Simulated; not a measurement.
# B2H6OSi: single points with varied inputs

Aim: run B2H6OSi under a spread of inputs, and see what each costs and gives.

Program: an electronic-structure code, Gaussian basis. Level of theory: the settings change from run to run. These are calculated values, not measurements.

**1. The relaxed structure**

An earlier PBE0-D4 in a triple-zeta def2 set relaxation fixed the geometry.

SMILES `BOB[SiH3]`, 10 atoms, charge 0, spin multiplicity 1.

Atoms are counted from 1 here; the program's logs count them from 0.

Bond lengths: B1–O2 1.368 Å, B1–H5 1.199 Å, B1–H6 1.195 Å, O2–B3 1.368 Å, B3–Si4 2.028 Å, B3–H7 1.204 Å, Si4–H8 1.491 Å, Si4–H9 1.487 Å, Si4–H10 1.491 Å. Angles: O2–B1–H5 119.5°, O2–B1–H6 117.3°, H5–B1–H6 123.2°, B1–O2–B3 124.7°, O2–B3–Si4 120.4°, O2–B3–H7 118.1°, Si4–B3–H7 121.5°, B3–Si4–H8 109.1°, B3–Si4–H9 113.8°, B3–Si4–H10 109.1°, H8–Si4–H9 108.8°, H8–Si4–H10 107.1°, H9–Si4–H10 108.7°.

**2. B97/def2-SVP**

Set apart from the defaults: high accuracy.

Contents of in.yaml:

```yaml
crystal:
  periodic: [false, false, false]
  atoms:
    - {symbol: B, position_ang: [-0.804570, 1.660282, -1.422405]}
    - {symbol: O, position_ang: [-0.625398, 0.852884, -0.333247]}
    - {symbol: B, position_ang: [0.292923, -0.158562, -0.255687]}
    - {symbol: Si, position_ang: [0.446863, -1.279431, 1.427442]}
    - {symbol: H, position_ang: [-0.122960, 1.499957, -2.395469]}
    - {symbol: H, position_ang: [-1.648890, 2.502901, -1.347363]}
    - {symbol: H, position_ang: [0.997834, -0.358286, -1.211657]}
    - {symbol: H, position_ang: [0.220814, -2.712419, 1.082335]}
    - {symbol: H, position_ang: [-0.508635, -0.889078, 2.498440]}
    - {symbol: H, position_ang: [1.835219, -1.169446, 1.960511]}
basis:
  gaussian: {orbitals: def2-SVP}
hamiltonian: {xc: {name: B97}}
accuracy: high
output: {forces: true}
```

Launch:

```console
dft run in.yaml --threads 2 --pin off --events-out ev --progress --plain --max-ram 4352MiB
```

Log, shortened:

```text
Functional definition: B97
  name "B97"
  cite "Becke, J. Chem. Phys. 107, 8554 (1997) doi:10.1063/1.475007"
[...]
      + integral(e_c_pw_opposite_spin*poly(b97_u_opposite, cos0, cos1, cos2))
2071 factors; integrals over basis functions are off by at most 7.9e-9 eV
[...]
mean field -11368.81239641 eV, -417.7961495101 hartree, gradient 7.4e-8 eV, S^2 0.000000; 0 other end points of the search recorded, 0 dependent functions left out
[...]
reference -11368.81239884 eV, -417.7961495995 hartree; 19, 19 occupied and 71, 71 virtual orbitals, 2071 factors
Total energy: -11368.81239884 eV, -417.7961495995 hartree
Atom 0 at    -0.804570     1.660282    -1.422405 Å, force    -0.039497     0.032384     0.024459 eV/Å
Atom 1 at    -0.625398     0.852884    -0.333247 Å, force    -0.091229     0.041744     0.094565 eV/Å
Atom 2 at     0.292923    -0.158562    -0.255687 Å, force    -0.019226    -0.082690     0.168043 eV/Å
Atom 3 at     0.446863    -1.279431     1.427442 Å, force     0.017709    -0.011614    -0.006160 eV/Å
Atom 4 at    -0.122960     1.499957    -2.395469 Å, force     0.136004    -0.008152    -0.239145 eV/Å
Atom 5 at    -1.648890     2.502901    -1.347363 Å, force    -0.201578     0.207693     0.004956 eV/Å
Atom 6 at     0.997834    -0.358286    -1.211657 Å, force     0.178635    -0.072715    -0.198140 eV/Å
Atom 7 at     0.220814    -2.712419     1.082335 Å, force    -0.020613    -0.140410    -0.016574 eV/Å
Atom 8 at    -0.508635    -0.889078     2.498440 Å, force    -0.087856     0.033340     0.102925 eV/Å
Atom 9 at     1.835219    -1.169446     1.960511 Å, force     0.127651     0.000420     0.065072 eV/Å
Dipole moment:     0.021285     0.053478    -0.133543 e Å
```

It took 15 s on 2 threads of Arm Neoverse V1, shared host; peak memory 0.48 GiB.

Largest force 0.289 eV/Å, dipole 0.70 D.

**3. CAM-B3LYP/ANO-RCC-VTZP**

Set apart from the defaults: atoms shaken by 0.15 Å, D4 dispersion.

Contents of in.yaml:

```yaml
crystal:
  periodic: [false, false, false]
  atoms:
    - {symbol: B, position_ang: [-0.609148, 1.468890, -1.233648]}
    - {symbol: O, position_ang: [-0.585549, 0.763048, -0.177826]}
    - {symbol: B, position_ang: [0.184892, -0.155547, -0.053712]}
    - {symbol: Si, position_ang: [0.671986, -1.790097, 1.492481]}
    - {symbol: H, position_ang: [0.152797, 1.356806, -2.352867]}
    - {symbol: H, position_ang: [-1.579199, 2.458276, -1.422574]}
    - {symbol: H, position_ang: [1.049775, -0.269790, -1.433941]}
    - {symbol: H, position_ang: [0.235782, -2.554260, 1.093058]}
    - {symbol: H, position_ang: [-0.427614, -0.899283, 2.464188]}
    - {symbol: H, position_ang: [1.877109, -1.273811, 1.909353]}
basis:
  gaussian: {orbitals: ANO-RCC-VTZP}
hamiltonian: {xc: {name: CAM-B3LYP}, dispersion: d4}
output: {forces: true}
```

Launched as before.

Log, shortened:

```text
Functional definition: CAM-B3LYP
  name "CAM-B3LYP"
  cite "Yanai, Tew & Handy, Chem. Phys. Lett. 393, 51 (2004) doi:10.1016/j.cplett.2004.06.011"
  cite "Iikura, Tsuneda, Yanai & Hirao, J. Chem. Phys. 115, 3540 (2001) doi:10.1063/1.1383587"
  cite "Becke, Phys. Rev. A 38, 3098 (1988) doi:10.1103/PhysRevA.38.3098"
  cite "Lee, Yang & Parr, Phys. Rev. B 37, 785 (1988) doi:10.1103/PhysRevB.37.785"
  cite "Vosko, Wilk & Nusair, Can. J. Phys. 58, 1200 (1980) doi:10.1139/p80-159"
[...]
  # Exact exchange under (alpha + beta erf(omega r))/r, Becke's under what is left of 1/r.
[...]
1466 factors; their error is unknown
452 factors; integrals over basis functions are off by at most 1.4e-5 eV
[...]
mean field -11384.46822134 eV, -418.3714904645 hartree, gradient 2.0e-5 eV, S^2 0.000000; 0 other end points of the search recorded, 0 dependent functions left out
[...]
Relativity: scalar
Atom 0 at    -0.609148     1.468890    -1.233648 Å, force    -1.921713     5.772259    -7.339180 eV/Å
Atom 1 at    -0.585549     0.763048    -0.177826 Å, force    -5.206505     4.290259     2.785003 eV/Å
Atom 2 at     0.184892    -0.155547    -0.053712 Å, force     8.785068    -9.625444    -0.992549 eV/Å
Atom 3 at     0.671986    -1.790097     1.492481 Å, force     9.146082    30.796061    12.698851 eV/Å
Atom 4 at     0.152797     1.356806    -2.352867 Å, force    -1.275253     0.013464     2.550448 eV/Å
Atom 5 at    -1.579199     2.458276    -1.422574 Å, force     1.856573    -2.000616     0.823447 eV/Å
Atom 6 at     1.049775    -0.269790    -1.433941 Å, force    -1.305056    -0.199864     2.855238 eV/Å
Atom 7 at     0.235782    -2.554260     1.093058 Å, force   -13.888899   -26.952446   -13.246948 eV/Å
Atom 8 at    -0.427614    -0.899283     2.464188 Å, force     1.461761    -1.852120    -0.741331 eV/Å
Atom 9 at     1.877109    -1.273811     1.909353 Å, force     2.347941    -0.241556     0.607022 eV/Å
Dipole moment:     0.109115    -0.325011     0.227950 e Å
```

It took 18 s on 2 threads of Arm Neoverse V1, shared host; peak memory 0.81 GiB.

Largest force 34.544 eV/Å, dipole 1.98 D.

**4. SPW92/def2-TZVP**

Options: the search for lower states set to off.

Contents of in.yaml:

```yaml
crystal:
  periodic: [false, false, false]
  atoms:
    - {symbol: B, position_ang: [-0.804570, 1.660282, -1.422405]}
    - {symbol: O, position_ang: [-0.625398, 0.852884, -0.333247]}
    - {symbol: B, position_ang: [0.292923, -0.158562, -0.255687]}
    - {symbol: Si, position_ang: [0.446863, -1.279431, 1.427442]}
    - {symbol: H, position_ang: [-0.122960, 1.499957, -2.395469]}
    - {symbol: H, position_ang: [-1.648890, 2.502901, -1.347363]}
    - {symbol: H, position_ang: [0.997834, -0.358286, -1.211657]}
    - {symbol: H, position_ang: [0.220814, -2.712419, 1.082335]}
    - {symbol: H, position_ang: [-0.508635, -0.889078, 2.498440]}
    - {symbol: H, position_ang: [1.835219, -1.169446, 1.960511]}
basis:
  gaussian: {orbitals: def2-TZVP}
hamiltonian: {xc: {name: SPW92}}
scf: {lower_state_search: off}
output: {forces: true}
```

The command is unchanged.

Log, shortened:

```text
Functional definition: SPW92
  name "SPW92"
  cite "Dirac, Proc. Camb. Phil. Soc. 26, 376 (1930) doi:10.1017/S0305004100016108"
  cite "Slater, Phys. Rev. 81, 385 (1951) doi:10.1103/PhysRev.81.385"
  cite "Perdew & Wang, Phys. Rev. B 45, 13244 (1992) doi:10.1103/PhysRevB.45.13244"
[...]
1005 factors; their error is unknown
[...]
mean field -11314.15729140 eV, -415.7876114477 hartree, gradient 3.1e-6 eV, S^2 0.000000; 0 other end points of the search recorded, 0 dependent functions left out
[...]
reference -11314.15733839 eV, -415.7876131745 hartree; 19, 19 occupied and 147, 147 virtual orbitals, 1005 factors
Total energy: -11314.15733839 eV, -415.7876131745 hartree
Atom 0 at    -0.804570     1.660282    -1.422405 Å, force     0.041190    -0.176466     0.241399 eV/Å
Atom 1 at    -0.625398     0.852884    -0.333247 Å, force     0.050948    -0.009695    -0.078441 eV/Å
Atom 2 at     0.292923    -0.158562    -0.255687 Å, force    -0.166206    -0.029259     0.347693 eV/Å
Atom 3 at     0.446863    -1.279431     1.427442 Å, force    -0.085546     0.269922    -0.311689 eV/Å
Atom 4 at    -0.122960     1.499957    -2.395469 Å, force     0.165782    -0.083099    -0.162194 eV/Å
Atom 5 at    -1.648890     2.502901    -1.347363 Å, force    -0.165943     0.147446     0.045167 eV/Å
Atom 6 at     0.997834    -0.358286    -1.211657 Å, force     0.114856    -0.006286    -0.197234 eV/Å
Atom 7 at     0.220814    -2.712419     1.082335 Å, force    -0.006736    -0.148281    -0.043869 eV/Å
Atom 8 at    -0.508635    -0.889078     2.498440 Å, force    -0.097590     0.035582     0.117280 eV/Å
Atom 9 at     1.835219    -1.169446     1.960511 Å, force     0.149246     0.000136     0.041888 eV/Å
Dipole moment:     0.023278     0.038993    -0.111743 e Å
Checks for a lower state left out: stability, starts, cluster_reference, orbital_swaps, neighbouring_geometries, increment
```

It took 1.1 s on 2 threads of Arm Neoverse V1, shared host.

Largest force 0.421 eV/Å, dipole 0.58 D.

**5. B2PLYP/pcseg-2**

This run has unrestricted orbitals, a grid of angular degree 11, high accuracy.

in.yaml: that of step 4 with these lines changed.

```diff
@@ -14,5 +14,6 @@
 basis:
-  gaussian: {orbitals: def2-TZVP}
-hamiltonian: {xc: {name: SPW92}}
-scf: {lower_state_search: off}
+  gaussian: {orbitals: pcseg-2, final_grid: {core_spheres: 5, valence_spheres: 4, degree: 11}}
+magnetization: {spin_polarized: true, initial_magnetization: 0}
+hamiltonian: {xc: {name: B2PLYP}}
+accuracy: high
 output: {forces: true}
```

Launched as before.

Log, shortened:

```text
Functional definition: B2PLYP
  name "B2PLYP"
  cite "Grimme, J. Chem. Phys. 124, 034108 (2006) doi:10.1063/1.2148954"
  cite "Becke, Phys. Rev. A 38, 3098 (1988) doi:10.1103/PhysRevA.38.3098"
  cite "Lee, Yang & Parr, Phys. Rev. B 37, 785 (1988) doi:10.1103/PhysRevB.37.785"
[...]
3780 factors; integrals over basis functions are off by at most 2.2e-8 eV
[...]
mean field -11366.46065933 eV, -417.7097247665 hartree, gradient 4.4e-8 eV, S^2 0.000000; 0 other end points of the search recorded, 0 dependent functions left out
8 core orbitals not correlated: weight in the atoms' cores, before any rotation towards them, 1.000 or more for the frozen orbitals, at most 0.000 for the correlated occupied ones
reference -11366.46067522 eV, -417.7097253506 hartree; 11, 11 occupied and 189, 189 virtual orbitals, 3780 factors
second order -18.12542171 eV of doubles, -0.00000000 eV of singles
[...]
Atom 0 at    -0.804570     1.660282    -1.422405 Å, force    -0.068340     0.183711    -0.188232 eV/Å
Atom 1 at    -0.625398     0.852884    -0.333247 Å, force    -0.013529    -0.012308     0.045758 eV/Å
Atom 2 at     0.292923    -0.158562    -0.255687 Å, force     0.180487    -0.120275    -0.136608 eV/Å
Atom 3 at     0.446863    -1.279431     1.427442 Å, force     0.038434    -0.133875     0.172738 eV/Å
Atom 4 at    -0.122960     1.499957    -2.395469 Å, force    -0.119903     0.050569     0.128350 eV/Å
Atom 5 at    -1.648890     2.502901    -1.347363 Å, force     0.134373    -0.124894    -0.029187 eV/Å
Atom 6 at     0.997834    -0.358286    -1.211657 Å, force    -0.118593     0.037824     0.158265 eV/Å
Atom 7 at     0.220814    -2.712419     1.082335 Å, force     0.019093     0.162780     0.045007 eV/Å
Atom 8 at    -0.508635    -0.889078     2.498440 Å, force     0.109564    -0.033103    -0.144025 eV/Å
Atom 9 at     1.835219    -1.169446     1.960511 Å, force    -0.161586    -0.010430    -0.052066 eV/Å
Dipole moment:     0.023010     0.057857    -0.144653 e Å
```

It took 54 s on 2 threads of Arm Neoverse V1, shared host; peak memory 1.5 GiB.

Largest force 0.272 eV/Å, dipole 0.76 D, ⟨S²⟩ 0.000.

**6. rPW86-PBE/aug-cc-pVDZ**

in.yaml: that of step 5 with these lines changed.

```diff
@@ -14,6 +14,4 @@
 basis:
-  gaussian: {orbitals: pcseg-2, final_grid: {core_spheres: 5, valence_spheres: 4, degree: 11}}
-magnetization: {spin_polarized: true, initial_magnetization: 0}
-hamiltonian: {xc: {name: B2PLYP}}
-accuracy: high
+  gaussian: {orbitals: aug-cc-pVDZ}
+hamiltonian: {xc: {name: rPW86-PBE}}
 output: {forces: true}
```

Same command.

Log, shortened:

```text
Functional definition: rPW86-PBE
  name "rPW86-PBE"
  cite "Murray, Lee & Langreth, J. Chem. Theory Comput. 5, 2754 (2009) doi:10.1021/ct900365q"
  cite "Perdew, Burke & Ernzerhof, Phys. Rev. Lett. 77, 3865 (1996) doi:10.1103/PhysRevLett.77.3865"
  parent pbe
[...]
1284 factors; their error is unknown
[...]
mean field -11391.75866018 eV, -418.6394091503 hartree, gradient 1.9e-5 eV, S^2 0.000000; 0 other end points of the search recorded, 0 dependent functions left out
[...]
reference -11391.75886518 eV, -418.6394166839 hartree; 19, 19 occupied and 131, 131 virtual orbitals, 1284 factors
Total energy: -11391.75886518 eV, -418.6394166839 hartree
Atom 0 at    -0.804570     1.660282    -1.422405 Å, force    -0.071443     0.381436    -0.531282 eV/Å
Atom 1 at    -0.625398     0.852884    -0.333247 Å, force    -0.482517     0.156709     0.617453 eV/Å
Atom 2 at     0.292923    -0.158562    -0.255687 Å, force     0.453764    -0.515048     0.052972 eV/Å
Atom 3 at     0.446863    -1.279431     1.427442 Å, force    -0.055394     0.125010    -0.112457 eV/Å
Atom 4 at    -0.122960     1.499957    -2.395469 Å, force     0.110553    -0.019783    -0.171833 eV/Å
Atom 5 at    -1.648890     2.502901    -1.347363 Å, force    -0.141739     0.131079     0.029620 eV/Å
Atom 6 at     0.997834    -0.358286    -1.211657 Å, force     0.124430    -0.038854    -0.157232 eV/Å
Atom 7 at     0.220814    -2.712419     1.082335 Å, force    -0.035076    -0.296479    -0.064761 eV/Å
Atom 8 at    -0.508635    -0.889078     2.498440 Å, force    -0.187696     0.067263     0.227113 eV/Å
Atom 9 at     1.835219    -1.169446     1.960511 Å, force     0.285117     0.008667     0.110409 eV/Å
Dipole moment:     0.016885     0.047138    -0.114293 e Å
```

Wall time 8.5 s (2 threads of Arm Neoverse V1, shared host).

Largest force 0.799 eV/Å, dipole 0.60 D.

**7. B3LYP/def2-SVPD**

This run has coordinates scaled by 1.12.

Contents of in.yaml:

```yaml
crystal:
  periodic: [false, false, false]
  atoms:
    - {symbol: B, position_ang: [-0.901118, 1.859515, -1.593094]}
    - {symbol: O, position_ang: [-0.700446, 0.955230, -0.373237]}
    - {symbol: B, position_ang: [0.328073, -0.177590, -0.286370]}
    - {symbol: Si, position_ang: [0.500486, -1.432963, 1.598736]}
    - {symbol: H, position_ang: [-0.137716, 1.679952, -2.682925]}
    - {symbol: H, position_ang: [-1.846757, 2.803250, -1.509047]}
    - {symbol: H, position_ang: [1.117574, -0.401280, -1.357056]}
    - {symbol: H, position_ang: [0.247312, -3.037910, 1.212215]}
    - {symbol: H, position_ang: [-0.569671, -0.995767, 2.798252]}
    - {symbol: H, position_ang: [2.055445, -1.309780, 2.195772]}
basis:
  gaussian: {orbitals: def2-SVPD}
hamiltonian: {xc: {name: B3LYP}}
output: {forces: true}
```

Same command.

Log, shortened:

```text
Functional definition: B3LYP
  name "B3LYP"
  cite "Stephens, Devlin, Chabalowski & Frisch, J. Phys. Chem. 98, 11623 (1994) doi:10.1021/j100096a001"
  cite "Becke, Phys. Rev. A 38, 3098 (1988) doi:10.1103/PhysRevA.38.3098"
  cite "Lee, Yang & Parr, Phys. Rev. B 37, 785 (1988) doi:10.1103/PhysRevB.37.785"
  cite "Vosko, Wilk & Nusair, Can. J. Phys. 58, 1200 (1980) doi:10.1139/p80-159"
[...]
1124 factors; their error is unknown
[...]
mean field -11369.73592019 eV, -417.8300883831 hartree, gradient 5.5e-5 eV, S^2 0.000000; 0 other end points of the search recorded, 0 dependent functions left out
[...]
reference -11369.73623924 eV, -417.8301001079 hartree; 19, 19 occupied and 116, 116 virtual orbitals, 1124 factors
Total energy: -11369.73623924 eV, -417.8301001079 hartree
Atom 0 at    -0.901118     1.859515    -1.593094 Å, force     0.401479    -1.197543     1.372924 eV/Å
Atom 1 at    -0.700446     0.955230    -0.373237 Å, force     2.106805    -0.615209    -2.826856 eV/Å
Atom 2 at     0.328073    -0.177590    -0.286370 Å, force    -1.223514     1.693709    -0.727423 eV/Å
Atom 3 at     0.500486    -1.432963     1.598736 Å, force     0.055722    -0.147821     0.168321 eV/Å
Atom 4 at    -0.137716     1.679952    -2.682925 Å, force    -1.361313     0.270868     2.027539 eV/Å
Atom 5 at    -1.846757     2.803250    -1.509047 Å, force     1.738918    -1.810190    -0.023717 eV/Å
Atom 6 at     1.117574    -0.401280    -1.357056 Å, force    -1.428276     0.438560     1.881060 eV/Å
Atom 7 at     0.247312    -3.037910     1.212215 Å, force     0.319141     2.083639     0.488580 eV/Å
Atom 8 at    -0.569671    -0.995767     2.798252 Å, force     1.404080    -0.569563    -1.581353 eV/Å
Atom 9 at     2.055445    -1.309780     2.195772 Å, force    -2.013042    -0.146450    -0.779074 eV/Å
Dipole moment:     0.058963     0.042609    -0.184717 e Å
```

Run time: 2.8 s. Hardware: 2 threads of Arm Neoverse V1, shared host.

Largest force 3.579 eV/Å, dipole 0.95 D.

**8. wB97M-V/def2-SVPD**

This run has charge -1, multiplicity 2, atoms shaken by 0.08 Å, finite nuclei.

Contents of in.yaml:

```yaml
crystal:
  periodic: [false, false, false]
  atoms:
    - {symbol: B, position_ang: [-0.758636, 1.748493, -1.558030]}
    - {symbol: O, position_ang: [-0.585016, 0.976992, -0.241816]}
    - {symbol: B, position_ang: [0.223968, -0.131317, -0.175977]}
    - {symbol: Si, position_ang: [0.342519, -1.231086, 1.464472]}
    - {symbol: H, position_ang: [-0.329076, 1.553587, -2.394704]}
    - {symbol: H, position_ang: [-1.627890, 2.477278, -1.342838]}
    - {symbol: H, position_ang: [0.862572, -0.310334, -1.360201]}
    - {symbol: H, position_ang: [0.395200, -2.674602, 1.107920]}
    - {symbol: H, position_ang: [-0.570827, -0.929195, 2.357496]}
    - {symbol: H, position_ang: [1.758891, -1.165703, 1.901502]}
basis:
  gaussian: {orbitals: def2-SVPD, nuclear_model: gaussian}
total_charge: -1
magnetization: {spin_polarized: true, initial_magnetization: 1}
hamiltonian: {xc: {name: wB97M-V}}
output: {forces: true}
```

Launched as before.

Log:

```text
Functional definition: wB97M-V
  name "wB97M-V"
  cite "Mardirossian & Head-Gordon, J. Chem. Phys. 144, 214110 (2016) doi:10.1063/1.4952647"
  cite "Becke, J. Chem. Phys. 107, 8554 (1997) doi:10.1063/1.475007"
  cite "Vydrov & Van Voorhis, J. Chem. Phys. 133, 244103 (2010) doi:10.1063/1.3521275"
  # Of w^i u^j: cxij and so on, Table III.
  parameter omega = 0.3/bohr
  parameter cx = 0.15
  parameter cx01 = 1.007
  parameter cx10 = 0.259
  parameter css00 = 0.443
  parameter css04 = -1.437
  parameter css10 = -4.535
  parameter css20 = -3.390
  parameter css43 = 4.278
  parameter cos00 = 1.000
  parameter cos10 = 1.358
  parameter cos20 = 2.924
  parameter cos21 = -8.812
  parameter cos60 = -1.390
  parameter cos61 = 9.142
  parameter b = 6.0
  parameter c = 0.01
  gx(w, u) = 1 - cx + cx01*u + cx10*w
  gss(w, u) = css00 + css04*u^4 + css10*w + css20*w^2 + css43*w^4*u^3
  gos(w, u) = cos00 + cos10*w + (cos20 + cos21*u)*w^2 + (cos60 + cos61*u)*w^6
  exchange = spin_sum(e_x_unif_sr(omega)*gx(b97_w, b97_u_x)) + cx*exact_x_sr(omega) + exact_x_lr(omega)
  correlation = spin_sum(e_c_pw_mod_same_spin*gss(b97_w, b97_u_same))
      + integral(e_c_pw_mod_opposite_spin*gos(b97_w_opposite, b97_u_opposite)) + vv10(b, c)
1124 factors; their error is unknown
509 factors; integrals over basis functions are off by at most 6.7e-6 eV
mean field evaluation 1: about -11364.5932 eV, gradient 1.5e1 eV
mean field evaluation 2: about -11365.4792 eV, gradient 1.3e1 eV
mean field evaluation 4: about -11366.2451 eV, gradient 1.7e0 eV
mean field evaluation 8: about -11366.2839 eV, gradient 2.3e-1 eV
mean field evaluation 16: about -11366.3208 eV, gradient 3.0e-3 eV
mean field evaluation 32: about -11366.3120 eV, gradient 7.2e-1 eV
mean field -11366.32081920 eV, -417.7045857366 hartree, gradient 2.2e-5 eV, S^2 0.761255; 4 other end points of the search recorded, 0 dependent functions left out
the calculation of the forces begins
reference -11366.32089379 eV, -417.7045884778 hartree; 20, 19 occupied and 115, 116 virtual orbitals, 1124 factors
Total energy: -11366.32089379 eV, -417.7045884778 hartree
Atom 0 at    -0.758636     1.748493    -1.558030 Å, force    -4.487306     0.835160    11.954936 eV/Å
Atom 1 at    -0.585016     0.976992    -0.241816 Å, force     0.492202     0.152162    -2.502995 eV/Å
Atom 2 at     0.223968    -0.131317    -0.175977 Å, force     0.123344     0.969162    -2.209463 eV/Å
Atom 3 at     0.342519    -1.231086     1.464472 Å, force     3.595922    -0.863053    -4.267482 eV/Å
Atom 4 at    -0.329076     1.553587    -2.394704 Å, force     5.083892    -2.541051    -9.163290 eV/Å
Atom 5 at    -1.627890     2.477278    -1.342838 Å, force    -1.035389     1.207534    -0.200044 eV/Å
Atom 6 at     0.862572    -0.310334    -1.360201 Å, force    -0.531060    -0.338379     1.858502 eV/Å
Atom 7 at     0.395200    -2.674602     1.107920 Å, force    -0.476340    -0.495408     0.143270 eV/Å
Atom 8 at    -0.570827    -0.929195     2.357496 Å, force    -3.091822     0.864624     3.560636 eV/Å
Atom 9 at     1.758891    -1.165703     1.901502 Å, force     0.326558     0.209247     0.825929 eV/Å
Dipole moment:     0.116430    -0.652301     0.738024 e Å
```

It took 27 s on 2 threads of Arm Neoverse V1, shared host; peak memory 0.6 GiB.

Largest force 12.797 eV/Å, ⟨S²⟩ 0.761.

[end of part 1 of 2]
